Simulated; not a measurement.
# Ta3Ru: other elements on the same sites, part 3 of 3

What happens to the structure of Ta3Ru under Ta → V; Ru → Si? Each swap replaces an element on all its sites; cell and atoms are relaxed again.

DFT PBEsol, scalar-relativistic, plane waves, PAW. The steps go on from the part before.

## 9. Full relaxation (Ta3Si)

The input, input.yaml:

```yaml
crystal:
  lattice:
    - [0.0, 3.1967592763, 3.1967592763]
    - [3.1967592763, 0.0, 3.1967592763]
    - [3.1967592763, 3.1967592763, 0.0]
  atoms:
    - { symbol: Ta, position: [0.25, 0.25, 0.25] }
    - { symbol: Ta, position: [0.75, 0.75, 0.75] }
    - { symbol: Ta, position: [0.5, 0.5, 0.5] }
    - { symbol: Si, position: [0.0, 0.0, 0.0] }
basis:
  ecutwfc: 420
kpoints:
  mp_grid: { grid: [12, 12, 12] }
hamiltonian:
  xc: pbesol
scf:
  occupations: { method: gaussian, width: 0.1 }
output:
  forces: true
  stress: true
  eigenvalues: true
relax:
  adjacent_minimum: "off"
  f_tol: 0.01
  max_steps: 60
  cell: { stress_tol: 0.1 }
```

Command:

```sh
dft run input.yaml --threads 1 --pin off --max-ram 2560MiB --backend cpu --events-out ev --progress --plain --runs-dir out
```

Standard output:

```text
Warning: RAYON_NUM_THREADS=1 ignored (pool sized by the plan → 1); use --threads N
Engine: dft, x86_64-unknown-linux-gnu
Pseudopotentials: kind: paw
Pseudopotential: Ta, paw, valence charge 13, recommended cutoff 420 eV (normal), Ta.paw
Pseudopotential: Si, paw, valence charge 4, recommended cutoff 420 eV (normal), Si.paw
Functional definition: PBEsol
  exchange = pbesol_x
  correlation = pbesol_c
Crystal: 4 atoms, lattice volume = 65.337 Å³
Basis set: ecut = 420 eV, 1243 PW (Γ), exchange–correlation on 64×64×64 points (8 copies of the dense FFT grid, shifted against one another)
Bands: 26, of which v1, the nominal top of the filled ones, is band 22 counted from 1 (21 counted from 0)
Symmetry: 48 space group operations
Space group: Fm-3m (ITA 225), of the structure as read, at distance tolerance 4.0e-5 Å
k-points: 72 of 1728
Non-local potential: Ta, projectors of the file, l = 0: 3, l = 1: 2, l = 2: 2, l = 3: 1
Non-local potential: Si, projectors of the file, l = 0: 2, l = 1: 2, l = 2: 2
PAW form: soft (Blöchl's): semilocal exchange-correlation on the pseudo side does not see the compensation charge
PAW frozen core: Ta, regenerated for the run's functional, and the local potential with it (the file was generated under x = pbe(κ = 0.804, μ = 0.2195149727645171), c = pbe(β = 0.06672455060314922))
PAW frozen core: Si, regenerated for the run's functional, and the local potential with it (the file was generated under x = pbe(κ = 0.804, μ = 0.2195149727645171), c = pbe(β = 0.06672455060314922))
PAW one-centre angular grid: Ta, 590 points (default); XC on 64 Gauss nodes
PAW one-centre angular grid: Si, 110 points (default); XC on 64 Gauss nodes
Initial density: superposition of atomic densities (neutral atoms: chi_scale 0, normalization atom), corrected by the library's trained network
Initial wavefunctions: pseudopotential atomic-orbital guess
Functional: x = pbesol(κ = 0.804, μ = 0.12345679012345678), c = pbesol(β = 0.046)
SCF iter   1: F=—  HF=-30041.208948 eV  |F-HF|=—  |Δ(HF+E_count)|=         —  Δρ=9.49e-3  dr2=1.20e-1  ethr=1.77e-3  ⟨swp⟩=5.2  Hψ=8010  notcnv=0
preconditioner: auto → Kerker (q_TF=auto, 2.545 Å⁻¹)  [metal: Δε(μ)=0.013 eV  Ē_g=4.960 eV  σ=0.100 eV  W_gap=0.07  n_scr=14 (ndim 8)  ℏωp=20.0 eV  f_vac=0.000  D(μ)=3.77/eV (n_scr^D=26)]
SCF iter   2: F=—  HF=-30041.189745 eV  |F-HF|=—  |Δ(HF+E_count)|=   1.92e-2  Δρ=4.79e-3  dr2=2.85e-2  ethr=2.80e-4  ⟨swp⟩=1.1  Hψ=2455  notcnv=0
SCF iter   3: F=—  HF=-30041.183092 eV  |F-HF|=—  |Δ(HF+E_count)|=   6.65e-3  Δρ=7.17e-4  dr2=4.72e-4  ethr=6.62e-5  ⟨swp⟩=2.0  Hψ=2459  notcnv=0
SCF iter   4: F=—  HF=-30041.182971 eV  |F-HF|=—  |Δ(HF+E_count)|=   1.21e-4  Δρ=1.17e-4  dr2=1.05e-5  ethr=1.10e-6  ⟨swp⟩=2.0  Hψ=2526  notcnv=0
SCF iter   5: F=—  HF=-30041.182970 eV  |F-HF|=—  |Δ(HF+E_count)|=   1.22e-6  Δρ=1.56e-5  dr2=1.06e-7  ethr=2.45e-8  ⟨swp⟩=2.0  Hψ=2424  notcnv=0  defer=2
SCF iter   6: F=-30041.182970 eV  HF=-30041.182970 eV  |F-HF|=1.33e-9  |Δ(HF+E_count)|=   1.30e-8  Δρ=1.63e-6  dr2=2.24e-9  ethr=2.33e-10  ⟨swp⟩=6.6  Hψ=7269  notcnv=0
SCF 1 converged in 6 iterations: F = -30041.182970 eV  dr2 = 2.24e-9
relax step   1: F+E_penalty+E_count = -30041.18296965 eV  Δ(F+E_penalty+E_count) = +0.000e0 eV  max|allowed force component| = 1.850e-17 eV/Å  Δτ_max = 0.0000 Å  P = +0.202 GPa  Ω = 65.337 Å³  (6 SCF iters, dr2 threshold 1.00e-7 eV, accepted)
Crystal: 4 atoms, lattice volume = 65.535 Å³
Initial density: handed on by an earlier stage of this run
Initial wavefunctions: those handed on with the density
iter 1 solved again at ethr=3.26e-8 eV; its pass at ethr=3.10e-3 eV (dr2=1.40e-5 eV) is discarded
SCF iter   1: F=—  HF=-30041.182766 eV  |F-HF|=—  |Δ(HF+E_count)|=         —  Δρ=1.15e-4  dr2=1.05e-5  ethr=3.26e-8  ⟨swp⟩=3.1  Hψ=11025  notcnv=0
preconditioner: auto → Kerker (q_TF=auto, 2.543 Å⁻¹)  [metal: Δε(μ)=0.002 eV  Ē_g=4.974 eV  σ=0.100 eV  W_gap=0.01  n_scr=14 (ndim 8)  ℏωp=20.0 eV  f_vac=0.000  D(μ)=3.71/eV (n_scr^D=26)]
SCF iter   2: F=—  HF=-30041.182766 eV  |F-HF|=—  |Δ(HF+E_count)|=   2.06e-7  Δρ=6.53e-5  dr2=3.35e-6  ethr=2.45e-8  ⟨swp⟩=1.0  Hψ=1875  notcnv=0
iter 3 did not close the SCF: its close was put off for the readings that it lacked (scf_convergence_deferred on its scf_iter line)
SCF iter   3: F=-30041.182765 eV  HF=-30041.182765 eV  |F-HF|=1.22e-8  |Δ(HF+E_count)|=   3.56e-7  Δρ=6.20e-6  dr2=2.49e-8  ethr=7.79e-9  ⟨swp⟩=2.0  Hψ=2541  notcnv=0
iter 4 did not close the SCF: its close was put off for the readings that it lacked (scf_convergence_deferred on its scf_iter line)
SCF iter   4: F=-30041.182765 eV  HF=-30041.182765 eV  |F-HF|=3.35e-10  |Δ(HF+E_count)|=   2.38e-9  Δρ=1.12e-6  dr2=7.72e-10  ethr=5.79e-11  ⟨swp⟩=2.1  Hψ=2660  notcnv=0
iter 5 did not close the SCF: its close was put off for the readings that it lacked (scf_convergence_deferred on its scf_iter line)
SCF iter   5: F=-30041.182765 eV  HF=-30041.182765 eV  |F-HF|=2.18e-11  |Δ(HF+E_count)|=  2.18e-11  Δρ=2.82e-7  dr2=4.58e-11  ethr=1.80e-12  ⟨swp⟩=2.0  Hψ=2578  notcnv=0
SCF iter   6: F=-30041.182765 eV  HF=-30041.182765 eV  |F-HF|=3.64e-12  |Δ(HF+E_count)|=  7.28e-12  Δρ=4.65e-8  dr2=9.77e-13  ethr=1.00e-12  ⟨swp⟩=1.0  Hψ=4032  notcnv=0
SCF 2 converged in 6 iterations: F = -30041.182765 eV  dr2 = 9.77e-13
relax step   2: F+E_penalty+E_count = -30041.18276539 eV  Δ(F+E_penalty+E_count) = +2.043e-4 eV  max|allowed force component| = 2.128e-16 eV/Å  Δτ_max = 0.0000 Å  P = -0.423 GPa  Ω = 65.535 Å³  energy of the carried Pulay correction = -6.696e-5 eV  (6 SCF iters, dr2 threshold 1.02e-7 eV, rejected (line search))
Crystal: 4 atoms, lattice volume = 65.401 Å³
iter 1 solved again at ethr=1.44e-8 eV; its pass at ethr=3.10e-3 eV (dr2=6.18e-6 eV) is discarded
SCF iter   1: F=—  HF=-30041.182989 eV  |F-HF|=—  |Δ(HF+E_count)|=         —  Δρ=7.76e-5  dr2=4.69e-6  ethr=1.44e-8  ⟨swp⟩=3.0  Hψ=10928  notcnv=0
preconditioner: auto → Kerker (q_TF=auto, 2.544 Å⁻¹)  [metal: Δε(μ)=0.012 eV  Ē_g=4.982 eV  σ=0.100 eV  W_gap=0.07  n_scr=14 (ndim 8)  ℏωp=20.0 eV  f_vac=0.000  D(μ)=3.71/eV (n_scr^D=26)]
SCF iter   2: F=—  HF=-30041.182988 eV  |F-HF|=—  |Δ(HF+E_count)|=   3.65e-7  Δρ=4.40e-5  dr2=1.50e-6  ethr=1.09e-8  ⟨swp⟩=1.0  Hψ=1873  notcnv=0
SCF iter   3: F=—  HF=-30041.182988 eV  |F-HF|=—  |Δ(HF+E_count)|=   2.91e-8  Δρ=4.20e-6  dr2=1.13e-8  ethr=3.49e-9  ⟨swp⟩=2.0  Hψ=2541  notcnv=0
SCF iter   4: F=—  HF=-30041.182988 eV  |F-HF|=—  |Δ(HF+E_count)|=   1.18e-9  Δρ=7.71e-7  dr2=3.64e-10  ethr=2.62e-11  ⟨swp⟩=2.1  Hψ=2653  notcnv=0
iter 5 did not close the SCF: its close was put off for the readings that it lacked (scf_convergence_deferred on its scf_iter line)
SCF iter   5: F=-30041.182988 eV  HF=-30041.182988 eV  |F-HF|=0.00e0  |Δ(HF+E_count)|=  1.46e-11  Δρ=1.93e-7  dr2=2.15e-11  ethr=1.00e-12  ⟨swp⟩=2.1  Hψ=2579  notcnv=0
SCF iter   6: F=-30041.182988 eV  HF=-30041.182988 eV  |F-HF|=2.18e-11  |Δ(HF+E_count)|=  2.18e-11  Δρ=3.12e-8  dr2=4.20e-13  ethr=1.00e-12  ⟨swp⟩=3.0  Hψ=5917  notcnv=0
SCF 3 converged in 6 iterations: F = -30041.182988 eV  dr2 = 4.20e-13
relax step   3: F+E_penalty+E_count = -30041.18298818 eV  Δ(F+E_penalty+E_count) = -1.853e-5 eV  max|allowed force component| = 1.342e-16 eV/Å  Δτ_max = 0.0000 Å  P = -0.001 GPa  Ω = 65.401 Å³  energy of the carried Pulay correction = -2.164e-5 eV  (6 SCF iters, accepted)
Initial wavefunctions: pseudopotential atomic-orbital guess (no wavefunctions were taken with the density)
iter 1 solved again at ethr=1.86e-8 eV; its pass at ethr=3.10e-3 eV (dr2=8.01e-6 eV) is discarded
SCF iter   1: F=—  HF=-30041.183000 eV  |F-HF|=—  |Δ(HF+E_count)|=         —  Δρ=9.17e-7  dr2=6.50e-11  ethr=1.86e-8  ⟨swp⟩=3.6  Hψ=13882  notcnv=0
eigensolver tolerance schedule: the retry pair's looser diagonalisation over-reported the residual by 123255.86 of it (diagonalisation noise at 2.85 of the residual, at the tolerance the schedule requests for it); recorded, not acted on — ethr = c·dr2/N_el stays at c = 1.0e-1
SCF iter   2: F=—  HF=-30041.183000 eV  |F-HF|=—  |Δ(HF+E_count)|=   1.60e-8  Δρ=5.07e-7  dr2=2.10e-11  ethr=1.00e-12  ⟨swp⟩=3.0  Hψ=4492  notcnv=0
iter 3 did not close the SCF: its close was put off for the readings that it lacked (scf_convergence_deferred on its scf_iter line)
SCF iter   3: F=-30041.183000 eV  HF=-30041.183000 eV  |F-HF|=3.64e-12  |Δ(HF+E_count)|=  1.09e-11  Δρ=9.36e-8  dr2=6.47e-13  ethr=1.00e-12  ⟨swp⟩=1.0  Hψ=1872  notcnv=0
iter 4 did not close the SCF: its close was put off for the readings that it lacked (scf_convergence_deferred on its scf_iter line)
SCF iter   4: F=-30041.183000 eV  HF=-30041.183000 eV  |F-HF|=1.09e-11  |Δ(HF+E_count)|=  1.09e-11  Δρ=1.35e-8  dr2=3.11e-14  ethr=1.00e-12  ⟨swp⟩=1.0  Hψ=1872  notcnv=0
iter 5 did not close the SCF: its close was put off for the readings that it lacked (scf_convergence_deferred on its scf_iter line)
SCF iter   5: F=-30041.183000 eV  HF=-30041.183000 eV  |F-HF|=1.46e-11  |Δ(HF+E_count)|=    0.00e0  Δρ=2.40e-9  dr2=1.63e-15  ethr=1.00e-12  ⟨swp⟩=1.0  Hψ=1872  notcnv=0
iter 6 did not close the SCF: its close was put off for the readings that it lacked (scf_convergence_deferred on its scf_iter line)
SCF iter   6: F=-30041.183000 eV  HF=-30041.183000 eV  |F-HF|=1.09e-11  |Δ(HF+E_count)|=  1.46e-11  Δρ=5.25e-10  dr2=1.10e-16  ethr=1.00e-12  ⟨swp⟩=1.0  Hψ=1872  notcnv=0
SCF iter   7: F=-30041.183000 eV  HF=-30041.183000 eV  |F-HF|=0.00e0  |Δ(HF+E_count)|=  3.64e-12  Δρ=2.10e-10  dr2=2.13e-17  ethr=1.00e-12  ⟨swp⟩=1.0  Hψ=4032  notcnv=0
SCF 4 converged in 7 iterations: F = -30041.183000 eV  dr2 = 2.13e-17
relax step   4: F+E_penalty+E_count = -30041.18299953 eV  Δ(F+E_penalty+E_count) = -1.135e-5 eV  max|allowed force component| = 1.203e-16 eV/Å  Δτ_max = 0.0000 Å  P = -0.000 GPa  Ω = 65.401 Å³  stress off target by 3.11e-4 GPa  SCF on the basis re-selected at this cell (its energy is not comparable with the rows above)  (7 SCF iters)
basis re-selected at this cell: Δ(F+E_penalty+E_count) = -1.135e-5 eV, ΔP = +0.000 GPa vs the last step (what re-selecting the basis moved, of the pressure what is left beyond the Pulay correction that the steps carried, after the strain that the cell walked since its last selection, with what the two solves' SCF thresholds leave and, on support functions, any second-order correction that the steps lacked; it is no measure of the basis error at this ecutwfc). This SCF's stress stands 3.11e-4 GPa from its target on what of the cell is left free (relax.cell.stress_tol is 1.00e-1 GPa) and its largest allowed force component is 1.20e-16 eV/Å (relax.f_tol is 1.00e-2 eV/Å): within both
SCF converged after 7 iterations
Free energy (F): -30041.183000 eV
Harris-Foulkes:  -30041.183000 eV  (|F-HF|=0.00e0)
Internal energy: -30041.164457 eV  (E = F + TS)
E sigma→0 (E₀):  -30041.173728 eV
Entropy (-TS):   -0.018543 eV (-4.636 meV/atom)
Fermi energy:    18.122661 eV
--- Per-component energies (eV) ---
  E_band       = -299.256716
  E_kinetic    = 1147.284179
  E_local      = -1890.259755  (includes V_loc(G=0)·N_el)
  E_nonlocal   = 78.678215
  E_hartree    = 688.515785
  E_xc         = -708.452010
  E_vxc        = -662.030631  (∫ρ·V_xc dr)
  E_paw        = -25317.912815  (= ΣΔE_a)
  E_vpaw       = -349.960705  (= ΣTr[D̂ρ^β])
  E_aug_tail   = 0.000413  (compensation charges beyond the density's cutoff)
  E_ewald      = -4039.690968
  E_core_change = 0.672500  (= ΣΔE_core)
  E_smearing   = -0.018543  (= −TS)
  E_closure    = 0.000000  (closes the sum)
  Σ components = -30041.183000   (vs F -30041.183000, Δ=0.00e0)
--- Forces (eV/Å), atoms counted from 1 ---
  atom   1  Ta    -0.00000000    -0.00000000    -0.00000000
  atom   2  Ta     0.00000000     0.00000000     0.00000000
  atom   3  Ta     0.00000000    -0.00000000    -0.00000000
  atom   4  Si    -0.00000000     0.00000000    -0.00000000
  max |Σ_I F_I| component: 3.70e-17 eV/Å
--- Stress (GPa, compression-positive) ---
       -0.000311       0.000000       0.000000
        0.000000      -0.000311       0.000000
        0.000000       0.000000      -0.000311
  P = ⅓ Tr σ = -0.0003 GPa (-0.003 kbar)
--- Band table (eV; the first three rows and the last of 72) ---
  k-point 0: bands = ["-49.3661", "-49.3053", "-48.8582", "-16.0729", "-16.0729", "-16.0729", "-16.0403", "-16.0403", "-16.0403", "-15.2586", "-15.2586", "-15.2586", "7.3440", "14.0944", "14.0944", "14.0944", "14.2536", "14.2536", "17.2752", "17.2752", "17.2752", "18.1386", "20.7567", "20.7567", "20.7567", "22.4244"]
  k-point 1: bands = ["-49.3644", "-49.3060", "-48.8594", "-16.1307", "-16.1028", "-16.1028", "-16.0136", "-16.0136", "-15.9733", "-15.2694", "-15.2553", "-15.2553", "7.4414", "13.8868", "13.9075", "13.9075", "14.5571", "14.5571", "17.1533", "17.2391", "17.2391", "18.4843", "20.3972", "20.5600", "20.5600", "22.3632"]
  k-point 2: bands = ["-49.3595", "-49.3078", "-48.8626", "-16.1805", "-16.1436", "-16.1436", "-15.9814", "-15.9814", "-15.9020", "-15.2949", "-15.2462", "-15.2462", "7.7216", "13.4393", "13.7741", "13.7741", "15.0230", "15.0230", "16.7429", "17.1467", "17.1467", "19.2719", "19.8887", "20.0919", "20.0919", "22.2314"]
  k-point 71: bands = ["-49.3240", "-49.3240", "-48.8833", "-16.4323", "-16.1731", "-16.1731", "-16.0873", "-15.7614", "-15.7572", "-15.2820", "-15.2820", "-15.1760", "9.5304", "12.8240", "12.8240", "14.3340", "14.8040", "16.4556", "16.4556", "16.9047", "17.7901", "17.7901", "18.3776", "19.4881", "20.5151", "20.6893"]
--- Relaxed structure (3 steps of the walk, 2 accepted, 1 SCFs on fresh bases) ---
  F+E_penalty+E_count = -30041.18299953 eV   max|allowed force component| = 1.203e-16 eV/Å   (the final SCF, on the basis selected at the relaxed cell)
  cell:  # Å, volume = 65.4009 Å³
    - [-1.9107645123358464e-35, 3.1978001201694193, 3.1978001201694193]
    - [3.1978001201694193, -3.5030682726157184e-35, 3.1978001201694193]
    - [3.1978001201694193, 3.1978001201694193, -3.184607520559744e-36]
  atoms:
    - { symbol: Ta, position: [0.25, 0.25, 0.25] }
    - { symbol: Ta, position: [0.75, 0.75, 0.75] }
    - { symbol: Ta, position: [0.5, 0.5, 0.5] }
    - { symbol: Si, position: [-3.010355046148519e-36, -3.3241379825548795e-36, 2.9515207455723265e-36] }
```

Wall time 32 s (1 thread of Intel Xeon at 2.70GHz, shared host); peak memory 0.44 GiB.

Step by step:

```csv
step,E - E(step 1) (eV/cell),largest force component (eV/Å),pressure (GPa),volume (Å³)
1,0.0000,0.0000,0.20,65.34
2,0.0002,0.0000,-0.42,65.53
3,0.0000,0.0000,0.00,65.40
4,0.0000,0.0000,0.00,65.40
```

Step 1 is the start. Step 4 repeats the geometry before it on a plane-wave basis chosen anew for that cell, so its energy need not be comparable with the rows above. Step 2 was tried and not accepted.

Lengths and angles in the start's conventional setting:

|  | before | after | change |
| --- | --- | --- | --- |
| a (Å) | 6.394 | 6.396 | 0.0 % |
| b (Å) | 6.394 | 6.396 | 0.0 % |
| c (Å) | 6.394 | 6.396 | 0.0 % |
| volume (Å³/atom) | 16.33 | 16.35 | +0.1 % |
| shortest distance (Å) | 2.768 | 2.769 | 0.0 % |
| space group (0.01 Å) | Fm-3m | Fm-3m | same |

Forces and stress were held to the start's 48 operations: a distortion of lower symmetry was not tested.

## 10. The crystals compared

Lengths are those of the vectors of the cell that was run:

```csv
swap,formula,volume (Å³/atom),a (Å),b (Å),c (Å),gap (eV),space group,ΔH_f (eV/atom)
none,Ta3Ru,16.32,4.520,4.520,4.520,metal,Fm-3m (225),-0.217
Ta → V,V3Ru,12.89,4.178,4.178,4.178,metal,Fm-3m (225),-0.283
Ru → Si,Ta3Si,16.35,4.522,4.522,4.522,metal,Fm-3m (225),-0.047
```

Lengths are those of the computed cell. ΔH_f is taken against the elements in their standard states, computed with the same functional; temperature and zero-point motion are left out.

## 11. Summary of results

The summary covers parts 1 to 3.

| quantity | value |
| --- | --- |
| Ta → V (V3Ru) | 12.89 Å³/atom, gap none (metal), ΔH_f -0.28 eV/atom |
| Ru → Si (Ta3Si) | 16.35 Å³/atom, gap none (metal), ΔH_f -0.05 eV/atom |

The volume per atom runs from -21.0 % (V3Ru) to +0.2 % (Ta3Si) against the relaxed parent. All of them are metals at this level. V3Ru has the lowest formation energy in this structure (-0.28 eV/atom). A negative value alone does not show stability: other structures and competing compounds were not computed. Some runs ended without the moments they were started with. Spin-orbit coupling is left out for Ta.
